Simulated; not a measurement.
# AlGa₃N₄: two normal modes frozen in, part 2 of 2

A grid of calculations on AlGa3N4 (P-43m, No. 215; 8 atoms in the cell), to see where the energy is lowest and how it rises around there.

DFT PBE, scalar-relativistic, plane waves, PAW. Earlier steps stand in the parts before.

### Step 10. Point (−0.167 Å, 0.00 Å)

The input, input.yaml:

```yaml
crystal:
  lattice:
    - [4.5114408776, 0.0, 0.0]
    - [0.0, 4.5114408776, 0.0]
    - [0.0, 0.0, 4.5114408776]
  atoms:
    - { symbol: Al, position: [0.0, 0.0, 0.0] }
    - { symbol: Ga, position: [0.4629165039, 0.5000000606, 0.0] }
    - { symbol: Ga, position: [0.5370834961, 0.0, 0.4999995401] }
    - { symbol: Ga, position: [0.0, 0.4999999394, 0.5000004599] }
    - { symbol: "N", position: [0.7557799203, 0.744929128, 0.2333697442] }
    - { symbol: "N", position: [0.7557796157, 0.2550706029, 0.7666302912] }
    - { symbol: "N", position: [0.2442203488, 0.766630408, 0.7449292448] }
    - { symbol: "N", position: [0.2442201152, 0.2333698611, 0.2550707198] }
basis:
  ecutwfc: 520.0
kpoints:
  mp_grid: { grid: [6, 6, 6] }
hamiltonian:
  xc: pbe
  pseudopotentials: { kind: paw, paw: { folder: soft_1 } }
scf:
  occupations: { method: gaussian, width: 0.05 }
output:
  forces: true
  stress: true
  eigenvalues: true
  write_density: true
  write_potential: true
  elf: true
  volumetric_format: npy
```

On the command line:

```bash
$ dft run input.yaml --threads 2 --pin off --max-ram 4096MiB --backend cpu --events-out ev --progress --plain --runs-dir out
```

The program printed:

```text
Warning: the atoms were moved onto the symmetric positions of the space group found under crystal.symmetry.tolerance 1.0e-5 (fractional; no operation is sought that the atoms, as they stand in a round, miss by more than twice it, and no atom is moved by as much as it), and the run uses the moved positions. Before a round's move an operation carried an atom to 4.19e-6 Å from where it should land, the largest such distance. Atom 3 (counting from 0) moved farthest, by 2.09e-6 Å; the longest move in fractions of the cell, of whichever atom, is 0.04 of the tolerance, in 1 round. To run the atoms as typed, lower crystal.symmetry.tolerance until the operations that they miss are no longer found, or set crystal.symmetry.detect: false (a key that needs symmetry detection or time reversal refuses this as the deck is read). The positions used, in the order of the run's atom list: position: [0.0, 0.0, 0.0]; position: [0.4629165039, 0.5, 0.0]; position: [0.5370834961, 0.0, 0.5]; position: [0.0, 0.5, 0.49999999999999994]; position: [0.755779768, 0.744929262525, 0.23336972652499996]; position: [0.755779768, 0.255070737475, 0.766630273475]; position: [0.244220232, 0.766630273475, 0.7449292625249999]; position: [0.244220232, 0.233369726525, 0.25507073747500003];
Warning: RAYON_NUM_THREADS=2 ignored (pool sized by the plan → 2); use --threads N
Engine: dft, aarch64-unknown-linux-gnu
Pseudopotentials: kind: paw
Pseudopotential: Al, paw, valence charge 3, recommended cutoff 420 eV (normal), <dir>
Pseudopotential: Ga, paw, valence charge 13, recommended cutoff 420 eV (normal), <dir>
Pseudopotential: N, paw, valence charge 5, recommended cutoff 420 eV (normal), <dir>
Functional definition: PBE
  parameter kappa = 0.804
  parameter beta = 0.06672455060314922
  exchange = pbe_x(kappa = kappa, mu = beta*pi^2/3)
  correlation = pbe_c(beta = beta)
Crystal: 8 atoms, lattice volume = 91.822 Å³
Basis set: ecut = 520 eV, 2517 PW (Γ), exchange–correlation on 72×72×72 points (8 copies of the dense FFT grid, shifted against one another)
Bands: 39, of which v1, the nominal top of the filled ones, is band 31 counted from 1 (30 counted from 0)
Symmetry: 4 space group operations
Space group: P-4 (ITA 81), of the structure as read, at distance tolerance 4.5e-5 Å
k-points: 44 of 216 (time reversal used)
Non-local potential: Al, projectors of the file, l = 0: 2, l = 1: 2, l = 2: 1
Non-local potential: Ga, projectors of the file, l = 0: 2, l = 1: 2, l = 2: 3, l = 3: 1
Non-local potential: N, projectors of the file, l = 0: 2, l = 1: 2, l = 2: 1
PAW form: soft (Blöchl's): semilocal exchange-correlation on the pseudo side does not see the compensation charge
PAW one-centre angular grid: Al, 110 points (default); XC on 64 Gauss nodes
PAW one-centre angular grid: Ga, 590 points (default); XC on 64 Gauss nodes
PAW one-centre angular grid: N, 110 points (default); XC on 64 Gauss nodes
Initial density: superposition of atomic densities (chi_scale 0.1, normalization cell, long waves kept (reshape's long-wave potential 0.04 eV rms))
Initial wavefunctions: pseudopotential atomic-orbital guess
Functional: x = pbe(κ = 0.804, μ = 0.2195149727645171), c = pbe(β = 0.06672455060314922)
SCF iter   1: F=—  HF=-13430.827579 eV  |F-HF|=—  |Δ(HF+E_count)|=         —  Δρ=1.15e-1  dr2=1.12e1  ethr=3.10e-3  ⟨swp⟩=6.5  Hψ=6578  notcnv=0
preconditioner: auto → Resta (q_TF=auto, 2.555 Å⁻¹)  ε∞=4.4  [insulator: Δε(μ)=2.954 eV  Ē_g=16.479 eV  σ=0.050 eV  W_gap=1.00  n_scr=26 (ndim 8)  ℏωp=30.5 eV  f_vac=0.000  D(μ)=0.00/eV (n_scr^D=0)  ε∞_Penn≈4.4]
SCF iter   2: F=—  HF=-13427.927332 eV  |F-HF|=—  |Δ(HF+E_count)|=    2.90e0  Δρ=4.69e-2  dr2=1.09e0  ethr=3.10e-3  ⟨swp⟩=2.8  Hψ=3802  notcnv=0  defer=144
SCF iter   3: F=—  HF=-13427.722565 eV  |F-HF|=—  |Δ(HF+E_count)|=   2.05e-1  Δρ=1.92e-2  dr2=2.42e-1  ethr=1.75e-3  ⟨swp⟩=2.0  Hψ=1789  notcnv=0  defer=144
SCF iter   4: F=—  HF=-13427.690328 eV  |F-HF|=—  |Δ(HF+E_count)|=   3.22e-2  Δρ=2.96e-3  dr2=9.04e-3  ethr=3.90e-4  ⟨swp⟩=3.0  Hψ=3143  notcnv=0  defer=144
SCF iter   5: F=—  HF=-13427.688614 eV  |F-HF|=—  |Δ(HF+E_count)|=   1.71e-3  Δρ=2.70e-3  dr2=3.43e-3  ethr=1.46e-5  ⟨swp⟩=2.0  Hψ=3138  notcnv=0  defer=144
SCF iter   6: F=—  HF=-13427.690054 eV  |F-HF|=—  |Δ(HF+E_count)|=   1.44e-3  Δρ=1.10e-3  dr2=6.04e-4  ethr=5.52e-6  ⟨swp⟩=2.6  Hψ=2979  notcnv=0  defer=144
SCF iter   7: F=—  HF=-13427.690325 eV  |F-HF|=—  |Δ(HF+E_count)|=   2.71e-4  Δρ=2.49e-4  dr2=3.54e-5  ethr=9.74e-7  ⟨swp⟩=2.0  Hψ=2718  notcnv=0  defer=144
SCF iter   8: F=—  HF=-13427.690341 eV  |F-HF|=—  |Δ(HF+E_count)|=   1.58e-5  Δρ=3.08e-5  dr2=5.60e-7  ethr=5.70e-8  ⟨swp⟩=2.0  Hψ=3076  notcnv=0  defer=144
SCF iter   9: F=—  HF=-13427.690341 eV  |F-HF|=—  |Δ(HF+E_count)|=   3.69e-7  Δρ=1.16e-5  dr2=7.76e-8  ethr=1.61e-10  ⟨swp⟩=14.7  Hψ=14607  notcnv=0
SCF iter  10: F=-13427.690341 eV  HF=-13427.690341 eV  |F-HF|=1.31e-9  |Δ(HF+E_count)|=   8.52e-8  Δρ=2.19e-6  dr2=2.61e-9  ethr=1.25e-10  ⟨swp⟩=8.4  Hψ=10986  notcnv=0
SCF 1 converged in 10 iterations: F = -13427.690341 eV  dr2 = 2.61e-9
SCF converged after 10 iterations
Free energy (F): -13427.690341 eV
Harris-Foulkes:  -13427.690341 eV  (|F-HF|=1.31e-9)
Internal energy: -13427.690341 eV  (E = F + TS)
E sigma→0 (E₀):  -13427.690341 eV
Fermi energy:    9.658158 eV
--- Per-component energies (eV) ---
  E_band       = -34.971291
  E_kinetic    = 873.773013
  E_local      = -4940.759757  (includes V_loc(G=0)·N_el)
  E_nonlocal   = -118.913494
  E_hartree    = 2990.702268
  E_xc         = -464.450543
  E_vxc        = -497.729442  (∫ρ·V_xc dr)
  E_paw        = -6971.540799  (= ΣΔE_a)
  E_vpaw       = -1332.745341  (= ΣTr[D̂ρ^β])
  E_aug_tail   = -0.000069  (compensation charges beyond the density's cutoff)
  E_ewald      = -4796.500959
  E_smearing   = -0.000000  (= −TS)
  E_closure    = 0.000000  (closes the sum)
  Σ components = -13427.690341   (vs F -13427.690341, Δ=0.00e0)
--- Forces (eV/Å), atoms counted from 1 ---
  atom   1  Al     0.00000000    -0.00000000     0.00000000
  atom   2  Ga     1.44728646     0.00000000    -0.00000000
  atom   3  Ga    -1.44728646     0.00000000     0.00000000
  atom   4  Ga     0.00000000     0.00000000    -0.00000000
  atom   5  N     -0.02112165     0.11077099     0.09705626
  atom   6  N     -0.02112165    -0.11077099    -0.09705626
  atom   7  N      0.02112165    -0.09705626     0.11077099
  atom   8  N      0.02112165     0.09705626    -0.11077099
  max |Σ_I F_I| component: 2.01e-16 eV/Å
--- Stress (GPa, compression-positive) ---
       -0.830725       0.000000      -0.000000
        0.000000       0.264006      -0.000036
       -0.000000       0.000036       0.264006
  P = ⅓ Tr σ = -0.1009 GPa (-1.009 kbar)
--- Band table (eV; the first three rows and the last of 44) ---
  k-point 0: bands = ["-6.8516", "-5.7633", "-5.7192", "-5.7192", "-4.6056", "-4.5924", "-4.5924", "-4.5789", "-4.5191", "-4.5086", "-4.4030", "-4.3864", "-4.3864", "-4.3829", "-4.3543", "-4.3182", "-2.9089", "-2.9089", "-2.8479", "2.7217", "2.7367", "3.4504", "6.2485", "6.2485", "6.2616", "6.2957", "6.3218", "6.3218", "8.6056", "8.6056", "8.6099", "10.7064", "11.9789", "11.9789", "11.9987", "14.9061", "14.9253", "17.0014", "19.0113"]
  k-point 1: bands = ["-6.7470", "-5.7670", "-5.7435", "-5.7234", "-4.6033", "-4.5911", "-4.5771", "-4.5640", "-4.5101", "-4.5012", "-4.4261", "-4.4201", "-4.3870", "-4.3821", "-4.3574", "-4.3232", "-3.1758", "-2.8548", "-2.8031", "2.8481", "2.9985", "3.6312", "5.9829", "6.0061", "6.0139", "6.0599", "6.4107", "6.4354", "7.8685", "8.4307", "8.4440", "11.4741", "12.2692", "12.5439", "12.5679", "15.1220", "15.3882", "17.2626", "18.7865"]
  k-point 2: bands = ["-6.4710", "-5.8619", "-5.7540", "-5.7340", "-4.5826", "-4.5752", "-4.5601", "-4.5256", "-4.4968", "-4.4864", "-4.4696", "-4.4550", "-4.3933", "-4.3764", "-4.3616", "-4.3381", "-3.7283", "-2.7459", "-2.7169", "3.1470", "3.4431", "4.2695", "5.3504", "5.5475", "5.5635", "5.6082", "6.6140", "6.7788", "6.8686", "7.9619", "7.9894", "12.6675", "12.9904", "13.8101", "13.8251", "15.5941", "16.3982", "17.2613", "18.3288"]
  k-point 43: bands = ["-6.0355", "-5.8680", "-5.8680", "-5.8257", "-4.6046", "-4.5911", "-4.5911", "-4.5413", "-4.5125", "-4.4457", "-4.4457", "-4.4131", "-4.3546", "-4.3546", "-4.3226", "-3.4508", "-3.3963", "-3.3963", "-2.9922", "1.9265", "1.9265", "1.9402", "2.5276", "7.6403", "7.6505", "7.6505", "7.9001", "7.9435", "7.9862", "7.9862", "8.0140", "13.3030", "13.3030", "13.3910", "14.6614", "17.2094", "17.2879", "17.2879", "17.6658"]
```

It took 35 s on 2 threads of Arm Neoverse N1, shared host; peak memory 0.45 GiB.

Density in a lattice plane of the grid's cell (edges 4.51 and 4.51 Å, at 0.000 of the third edge), which holds Al and Ga.

Values in e/Å³, 12 rows by 12 columns:
```
 0.07  0.12  0.22  0.19  0.12  0.06  0.03  0.05  0.11  0.18  0.21  0.12
 0.16  0.23  0.30  0.28  0.19  0.12  0.08  0.11  0.18  0.24  0.26  0.20
 0.15  0.21  0.29  0.31  0.27  0.22  0.20  0.23  0.27  0.27  0.24  0.18
 0.09  0.13  0.20  0.27  0.31  0.44  0.76  0.75  0.44  0.28  0.18  0.11
 0.05  0.07  0.12  0.19  0.36  1.63 10.09  9.03  1.28  0.31  0.14  0.07
 0.04  0.06  0.10  0.17  0.41  3.74 32.77 28.98  2.64  0.36  0.14  0.07
 0.05  0.07  0.12  0.19  0.36  1.63 10.09  9.03  1.28  0.31  0.14  0.07
 0.09  0.13  0.20  0.27  0.31  0.44  0.76  0.75  0.44  0.28  0.18  0.11
 0.15  0.21  0.29  0.31  0.27  0.22  0.20  0.23  0.27  0.27  0.24  0.18
 0.16  0.23  0.30  0.28  0.19  0.12  0.08  0.11  0.18  0.24  0.26  0.20
 0.07  0.12  0.22  0.19  0.12  0.06  0.03  0.05  0.11  0.18  0.21  0.12
 0.05  0.07  0.16  0.15  0.09  0.04  0.01  0.04  0.09  0.15  0.16  0.07
```
Columns run along the first of these edges and rows up along the second, over one cell in 12 and 12 even steps from the bottom left corner. Atoms in the plane (fractional): Al at (0.00, 0.00), Ga at (0.54, 0.50).

ELF in the same plane.

Ten even steps from ' ' (0.01) to '@' (0.68):
```
..    ..::----::..              ..::::--::..    
    ..==****++==--....        ..::==++**++--..  
  ..++%%@@@@%%**++--....  ....::==++##%%%%**--..
::--**%%@@@@@@%%**==::......::--++**##%%%%##==::
::--++%%@@@@@@%%**++--::::::::--++**######++--::
..::==**##%%%%##**==--::::::----==++****++==::..
  ..::==++****++==--::::::::::------======::..  
    ....::--==----::::..      ..::------::..    
        ....::::::::..          ..::::::::..    
          ....::::::..    ..    ..::::::..      
        ....::::::::..          ..::::::::..    
    ....::--==----::::..      ..::------::..    
  ..::==++****++==--::::::::::------======::..  
..::==**##%%%%##**==--::::::----==++****++==::..
::--++%%@@@@@@%%**++--::::::::--++**######++--::
::--**%%@@@@@@%%**==::......::--++**##%%%%##==::
  ..++%%@@@@%%**++--....  ....::==++##%%%%**--..
    ..==****++==--....        ..::==++**++--..  
..    ..::----::..              ..::::--::..    
**..    ..::::....              ....::::..    ..
```
Columns run along the first of these edges and rows up along the second, over one cell in 24 and 20 even steps from the bottom left corner. Atoms in the plane (fractional): Al at (0.00, 0.00), Ga at (0.54, 0.50).

Both are smooth fields of the valence electrons: close to the nuclei they are not physical.

Outside the cores ELF peaks at 0.90 on the N–Al line, 0.9 Å from N; 0.85 on the N–Ga line, 0.7 Å from N; 0.84 in the shell around N, 0.6 Å from N.

That is 0.26 eV from the zero.

### Step 11. Variant: ecutwfc left out

input.yaml, as its differences from that of step 10:

```diff
@@ -14,4 +14,2 @@
     - { symbol: "N", position: [0.2442201152, 0.2333698611, 0.2550707198] }
-basis:
-  ecutwfc: 520.0
 kpoints:
@@ -25,7 +23,3 @@
   forces: true
+  eigenvalues: true
   stress: true
-  eigenvalues: true
-  write_density: true
-  write_potential: true
-  elf: true
-  volumetric_format: npy
```

On the command line:

```bash
$ dft run input.yaml --threads 2 --pin off --max-ram 4096MiB --backend cpu --events-out ev --progress --plain --runs-dir out
```

The program printed (excerpt; [...] marks lines left out):

```text
Warning: the atoms were moved onto the symmetric positions of the space group found under crystal.symmetry.tolerance 1.0e-5 (fractional; no operation is sought that the atoms, as they stand in a round, miss by more than twice it, and no atom is moved by as much as it), and the run uses [...]
Warning: RAYON_NUM_THREADS=2 ignored (pool sized by the plan → 2); use --threads N
[...]
[... 3 set-up lines as earlier in the session ...]
[...]
  atom   2  Ga     1.44703604     0.00000000    -0.00000000
  atom   3  Ga    -1.44703604     0.00000000     0.00000000
  atom   4  Ga     0.00000000     0.00000000    -0.00000000
  atom   5  N     -0.02087377     0.11087124     0.09645585
  atom   6  N     -0.02087377    -0.11087124    -0.09645585
  atom   7  N      0.02087377    -0.09645585     0.11087124
  atom   8  N      0.02087377     0.09645585    -0.11087124
[...]
--- Stress (GPa, compression-positive) ---
       -0.822456       0.000000      -0.000000
        0.000000       0.271261      -0.000036
       -0.000000       0.000036       0.271261
  P = ⅓ Tr σ = -0.0933 GPa (-0.933 kbar)
--- Band table (eV; the first three rows and the last of 44) ---
[...]
```

Wall time 18 s (2 threads of Arm Neoverse N1, shared host); peak memory 0.39 GiB.

| run | ending | energy change | pressure (GPa) | gap (eV) | force (eV/Å) | cycles | time |
| --- | --- | --- | --- | --- | --- | --- | --- |
| step 10 | converged | 0 | -0.1 | 2.10 | 1.45 | 10 | 35 s |
| variant | converged | +1.8 meV/atom | -0.1 | 2.10 | 1.45 | 10 | 18 s |

Changing the cutoff moves the energy by +1.8 meV/atom.

### Step 12. Grid point (−0.167 Å, −0.04 Å)

The input, input.yaml:

```yaml
crystal:
  lattice:
    - [4.5114408776, 0.0, 0.0]
    - [0.0, 4.5114408776, 0.0]
    - [0.0, 0.0, 4.5114408776]
  atoms:
    - { symbol: Al, position: [-9.384e-07, -3.2381e-06, 0.003935928] }
    - { symbol: Ga, position: [0.4629162627, 0.499999228, 0.0023180261] }
    - { symbol: Ga, position: [0.5370832548, -1.9071e-06, 0.5010115524] }
    - { symbol: Ga, position: [-5.527e-07, 0.4999991068, 0.5010124723] }
    - { symbol: "N", position: [0.7522251455, 0.741380694, 0.2260746967] }
    - { symbol: "N", position: [0.759337871, 0.2515238635, 0.7593335491] }
    - { symbol: "N", position: [0.2406714212, 0.7701908516, 0.73762835] }
    - { symbol: "N", position: [0.2477725233, 0.2369286101, 0.2477681305] }
basis:
  ecutwfc: 520.0
kpoints:
  mp_grid: { grid: [6, 6, 6] }
hamiltonian:
  xc: pbe
  pseudopotentials: { kind: paw, paw: { folder: soft_1 } }
scf:
  occupations: { method: gaussian, width: 0.05 }
output:
  forces: true
  stress: true
  eigenvalues: true
```

On the command line:

```bash
$ dft run input.yaml --threads 2 --pin off --max-ram 4096MiB --backend cpu --events-out ev --progress --plain --runs-dir out
```

The program printed (excerpt; [...] marks lines left out):

```text
[...]
SCF converged after 9 iterations
Free energy (F): -13427.631902 eV
[...]
E sigma→0 (E₀):  -13427.631902 eV
Fermi energy:    9.707351 eV
[...]
--- Forces (eV/Å), atoms counted from 1 ---
  atom   1  Al    -0.00333878    -0.01480157    -0.51154928
  atom   2  Ga     1.45964791     0.27058261    -0.78573455
  atom   3  Ga    -1.46007501    -0.16516249    -0.35646142
  atom   4  Ga     0.00389686    -0.00589255    -0.33787982
  atom   5  N      0.19682981     0.35826281     0.57584219
  atom   6  N     -0.17645534     0.09421353     0.37972414
  atom   7  N      0.27320335    -0.32298181     0.60516947
  atom   8  N     -0.29370605    -0.21423579     0.43084360
[...]
--- Stress (GPa, compression-positive) ---
       -0.548854       1.971737      -0.179130
        1.971733       0.572696      -0.043389
       -0.179119      -0.043319       0.317632
  P = ⅓ Tr σ = 0.1138 GPa (1.138 kbar)
--- Band table (eV; the first three rows and the last of 112) ---
[...]
```

Wall time 58 s (2 threads of Arm Neoverse N1, shared host); peak memory 0.62 GiB.

On the map this point reads 0.32 eV.

### Step 13. All points together

16 points were computed, 33 more follow by symmetry. Energies in eV, from the relaxed high-symmetry cell:

| amplitude of mode 15 (541 cm⁻¹), largest displacement (Å) ↓, amplitude of mode 4 (186 cm⁻¹), largest displacement (Å) → | −0.251 | −0.167 | −0.084 | 0.000 | 0.084 | 0.167 | 0.251 |
| --- | --- | --- | --- | --- | --- | --- | --- |
| 0.06 | 0.72 | 0.40 | 0.20 | 0.13 | 0.20 | 0.40 | 0.72 |
| 0.04 | 0.65 | 0.32 | 0.13 | 0.06 | 0.13 | 0.32 | 0.65 |
| 0.02 | 0.60 | 0.28 | 0.08 | 0.01 | 0.08 | 0.28 | 0.60 |
| 0.00 | 0.59 | 0.26 | 0.07 | 0.00 | 0.07 | 0.26 | 0.59 |
| −0.02 | 0.60 | 0.28 | 0.08 | 0.01 | 0.08 | 0.28 | 0.60 |
| −0.04 | 0.65 | 0.32 | 0.13 | 0.06 | 0.13 | 0.32 | 0.65 |
| −0.06 | 0.72 | 0.40 | 0.20 | 0.13 | 0.20 | 0.40 | 0.72 |

On the same grid, largest force on an atom (eV/Å):

```
amplitude of mode 15 (541 cm⁻¹), largest displacement (Å) ↓, amplitude of mode 4 (186 cm⁻¹), largest displacement (Å) →  −0.251  −0.167  −0.084  0.000  0.084  0.167  0.251
                                                                                                                   0.06    2.51    1.94    1.42   1.19   1.42   1.94   2.51
                                                                                                                   0.04    2.28    1.68    1.09   0.79   1.09   1.68   2.28
                                                                                                                   0.02    2.14    1.51    0.84   0.39   0.84   1.51   2.14
                                                                                                                   0.00    2.10    1.45    0.74   0.00   0.74   1.45   2.10
                                                                                                                  −0.02    2.14    1.51    0.84   0.39   0.84   1.51   2.14
                                                                                                                  −0.04    2.28    1.68    1.09   0.79   1.09   1.68   2.28
                                                                                                                  −0.06    2.51    1.94    1.42   1.19   1.42   1.94   2.51
```

### Step 14. Summary of results

The summary covers parts 1 to 2.

```
                                            quantity                                                                               value
                                        lowest point                                                          (0.000 Å, 0.00 Å), 0.00 eV
                              highest computed point                                       (−0.251 Å, −0.06 Å), 0.72 eV above the lowest
                                               modes                                                               24 from 0 to 677 cm⁻¹
                     largest force on an atom (eV/Å)  0.00 at (0.000 Å, 0.00 Å) to 2.51 at (−0.251 Å, −0.06 Å); 0.00 at the lowest point
                                 time for all points                                                    12 min on 2 threads, shared host
step 11, run with ecutwfc left out (against step 10)                                                                       +1.8 meV/atom
```

**Reading.** No mode of this cell is imaginary beyond 10 cm⁻¹; other wave vectors were not probed. The lowest computed point is at (0.000 Å, 0.00 Å), which is the relaxed high-symmetry cell itself. The grid shows no well of another kind. The highest computed point, (−0.251 Å, −0.06 Å), lies 0.72 eV above the lowest. Round the minimum the two coordinates are nearly uncoupled. With the other coordinates free, the energies away from the reference would be the same or lower.
